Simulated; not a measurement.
**PdCO (triplet): from a generated start to a stationary point**

Where does this start of PdCO (triplet) end when it is relaxed?

Program: an electronic-structure code, Gaussian basis. Level of theory: UKS PBE0/def2-TZVP. These are calculated values, not measurements.

### 1 The system as given

3 atoms, charge 0, spin multiplicity 3.

Atoms are counted from 1 here; the program's logs count them from 0.

Bond lengths: Pd1–C2 1.993 Å, C2–O3 1.183 Å. Angles: Pd1–C2–O3 121.5°.

As a file:

```xyz
3

Pd   -0.4895   -0.1171   -0.0005
C     1.5032   -0.1290    0.0031
O     2.1276    0.8758    0.0007
```

The start was built by rule and, where that kept it together, relaxed with GFN2-xTB. Sticks and bond lists go by distance. No spin-orbit coupling is included. Elements past krypton take def2 core potentials.

### 2 Relaxation

in.yaml

```yaml
crystal:
  periodic: [false, false, false]
  atoms:
    - {symbol: Pd, position_ang: [-0.489523, -0.117109, -0.000457]}
    - {symbol: C, position_ang: [1.503225, -0.128997, 0.003148]}
    - {symbol: O, position_ang: [2.127599, 0.875790, 0.000680]}
basis:
  gaussian: {orbitals: def2-TZVP}
magnetization: {spin_polarized: true, initial_magnetization: 2}
hamiltonian: {xc: pbe0}
relax: {f_tol: 0.004, max_steps: 80}
```

Launch:

```
> dft run in.yaml --threads 1 --pin off --events-out ev --progress --plain --max-ram 2176MiB
```

The log of the run:

```text
Functional definition: PBE0
  name "PBE0"
  cite "Adamo & Barone, J. Chem. Phys. 110, 6158 (1999) doi:10.1063/1.478522"
  cite "Perdew, Burke & Ernzerhof, Phys. Rev. Lett. 77, 3865 (1996) doi:10.1103/PhysRevLett.77.3865"
  parent pbe
  parameter a = 0.25
  parameter kappa = 0.804
  parameter beta = 0.06672455060314922
  exchange = (1 - a)*pbe_x(kappa = kappa, mu = beta*pi^2/3) + a*exact_x
  correlation = pbe_c(beta = beta)
736 factors; their error is unknown
mean field evaluation 1: about -6556.1649 eV, gradient 3.3e1 eV
mean field evaluation 2: about -6548.4137 eV, gradient 5.8e1 eV
mean field evaluation 4: about -6559.9147 eV, gradient 2.6e0 eV
mean field evaluation 8: about -6559.9534 eV, gradient 1.3e-1 eV
mean field evaluation 16: about -6560.0213 eV, gradient 7.6e-3 eV
mean field evaluation 32: about -6560.0213 eV, gradient 3.2e-5 eV
mean field -6560.02125917 eV, -241.0763347322 hartree, gradient 2.2e-5 eV, S^2 2.011169; 5 other end points of the search recorded, 0 dependent functions left out
the calculation of the forces begins
reference -6560.02129001 eV, -241.0763358657 hartree; 17, 15 occupied and 85, 87 virtual orbitals, 736 factors
relax step   1: F+E_penalty+E_count = -6560.02125917 eV  Δ(F+E_penalty+E_count) = +0.000e0 eV  max|allowed force component| = 3.566e0 eV/Å  Δτ_max = 0.0000 Å  (131 SCF iters, accepted)
these checks for a lower state are left out or cut short: starts, cluster_reference, orbital_swaps, neighbouring_geometries, increment
736 factors; their error is unknown
mean field -6560.19754296 eV, -241.0828130421 hartree, gradient 9.9e-6 eV, S^2 2.009806; 0 other end points of the search recorded, 0 dependent functions left out
the calculation of the forces begins
reference -6560.19757360 eV, -241.0828141680 hartree; 17, 15 occupied and 85, 87 virtual orbitals, 736 factors
relax step   2: F+E_penalty+E_count = -6560.19754296 eV  Δ(F+E_penalty+E_count) = -1.763e-1 eV  max|allowed force component| = 1.894e0 eV/Å  Δτ_max = 0.0733 Å  (82 SCF iters, accepted)
these checks for a lower state are left out or cut short: starts, cluster_reference, orbital_swaps, neighbouring_geometries, increment
736 factors; their error is unknown
mean field evaluation 64: about -6559.9607 eV, gradient 6.4e0 eV
mean field -6560.27095907 eV, -241.0855110343 hartree, gradient 1.3e-5 eV, S^2 2.008314; 0 other end points of the search recorded, 0 dependent functions left out
the calculation of the forces begins
reference -6560.27098948 eV, -241.0855121518 hartree; 17, 15 occupied and 85, 87 virtual orbitals, 736 factors
relax step   3: F+E_penalty+E_count = -6560.27095907 eV  Δ(F+E_penalty+E_count) = -7.342e-2 eV  max|allowed force component| = 4.695e-1 eV/Å  Δτ_max = 0.0683 Å  (90 SCF iters, accepted)
these checks for a lower state are left out or cut short: starts, cluster_reference, orbital_swaps, neighbouring_geometries, increment
736 factors; their error is unknown
mean field -6560.28370012 eV, -241.0859792592 hartree, gradient 2.8e-5 eV, S^2 2.007722; 0 other end points of the search recorded, 0 dependent functions left out
the calculation of the forces begins
reference -6560.28373034 eV, -241.0859803701 hartree; 17, 15 occupied and 85, 87 virtual orbitals, 736 factors
relax step   4: F+E_penalty+E_count = -6560.28370012 eV  Δ(F+E_penalty+E_count) = -1.274e-2 eV  max|allowed force component| = 6.177e-1 eV/Å  Δτ_max = 0.0504 Å  (67 SCF iters, accepted)
these checks for a lower state are left out or cut short: starts, cluster_reference, orbital_swaps, neighbouring_geometries, increment
736 factors; their error is unknown
mean field -6560.28854996 eV, -241.0861574879 hartree, gradient 2.6e-5 eV, S^2 2.007409; 0 other end points of the search recorded, 0 dependent functions left out
the calculation of the forces begins
reference -6560.28858017 eV, -241.0861585978 hartree; 17, 15 occupied and 85, 87 virtual orbitals, 736 factors
relax step   5: F+E_penalty+E_count = -6560.28854996 eV  Δ(F+E_penalty+E_count) = -4.850e-3 eV  max|allowed force component| = 1.102e-1 eV/Å  Δτ_max = 0.0129 Å  (82 SCF iters, accepted)
these checks for a lower state are left out or cut short: starts, cluster_reference, orbital_swaps, neighbouring_geometries, increment
736 factors; their error is unknown
mean field evaluation 96: about -6560.2887 eV, gradient 5.6e-5 eV
mean field -6560.28868538 eV, -241.0861624643 hartree, gradient 2.6e-5 eV, S^2 2.007358; 0 other end points of the search recorded, 0 dependent functions left out
the calculation of the forces begins
reference -6560.28871558 eV, -241.0861635743 hartree; 17, 15 occupied and 85, 87 virtual orbitals, 736 factors
relax step   6: F+E_penalty+E_count = -6560.28868538 eV  Δ(F+E_penalty+E_count) = -1.354e-4 eV  max|allowed force component| = 1.001e-2 eV/Å  Δτ_max = 0.0024 Å  (60 SCF iters, accepted)
these checks for a lower state are left out or cut short: starts, cluster_reference, orbital_swaps, neighbouring_geometries, increment
736 factors; their error is unknown
mean field -6560.28868701 eV, -241.0861625243 hartree, gradient 2.4e-5 eV, S^2 2.007365; 0 other end points of the search recorded, 0 dependent functions left out
the calculation of the forces begins
reference -6560.28871722 eV, -241.0861636343 hartree; 17, 15 occupied and 85, 87 virtual orbitals, 736 factors
relax step   7: F+E_penalty+E_count = -6560.28868701 eV  Δ(F+E_penalty+E_count) = -1.632e-6 eV  max|allowed force component| = 1.525e-4 eV/Å  Δτ_max = 0.0003 Å  (88 SCF iters, accepted)
736 factors; their error is unknown
mean field evaluation 128: about -6560.2887 eV, gradient 2.2e-3 eV
mean field -6560.28868701 eV, -241.0861625243 hartree, gradient 2.7e-5 eV, S^2 2.007365; 6 other end points of the search recorded, 0 dependent functions left out
the calculation of the forces begins
reference -6560.28871722 eV, -241.0861636343 hartree; 17, 15 occupied and 85, 87 virtual orbitals, 736 factors
Total energy: -6560.28871722 eV, -241.0861636343 hartree
Atom 0 at    -0.552152    -0.218440    -0.000208 Å, force     0.000025     0.000053    -0.000000 eV/Å
Atom 1 at     1.412830     0.055439     0.002328 Å, force     0.000127    -0.000041     0.000000 eV/Å
Atom 2 at     2.280624     0.792685     0.001250 Å, force    -0.000152    -0.000012    -0.000000 eV/Å
Dipole moment:     0.140170    -0.158066     0.000814 e Å
```

Wall time 64 s (1 thread of Arm Neoverse V1, shared host); peak memory 0.27 GiB.

Along the way:

```tsv
step	energy from step 1 (eV)	largest force component (eV/Å)
1	0.0000	3.5660
2	-0.1763	1.8939
3	-0.2497	0.4695
4	-0.2624	0.6177
5	-0.2673	0.1102
6	-0.2674	0.0100
7	-0.2674	0.0002
```

Distances of close pairs at the start and the end, largest changes first:

```tsv
bond	before (Å)	after (Å)	change (Å)
C2–O3	1.183	1.139	-0.044
Pd1–C2	1.993	1.984	-0.009
```

Mulliken charges at the end point, from the report:

```tsv
atom	value (e)
Pd1	0.03
C2	0.02
O3	-0.05
```

At the end: Bond lengths: Pd1–C2 1.984 Å, C2–O3 1.139 Å. Angles: Pd1–C2–O3 147.6°.

### 3 Results

| quantity | value |
| --- | --- |
| steps | 7 |
| energy gained | 0.267 eV |
| shift from the start (rms) | 0.170 Å |
| total energy | -6560.2887 eV |
| dipole moment | 1.01 D |
| ⟨S²⟩ | 2.007 |

In words: The bonds of the start are those of the end. C2–O3 went from 1.183 to 1.139 Å. No vibrations were run, so this is a stationary point, not a proven minimum, and this spin need not be the ground state's.
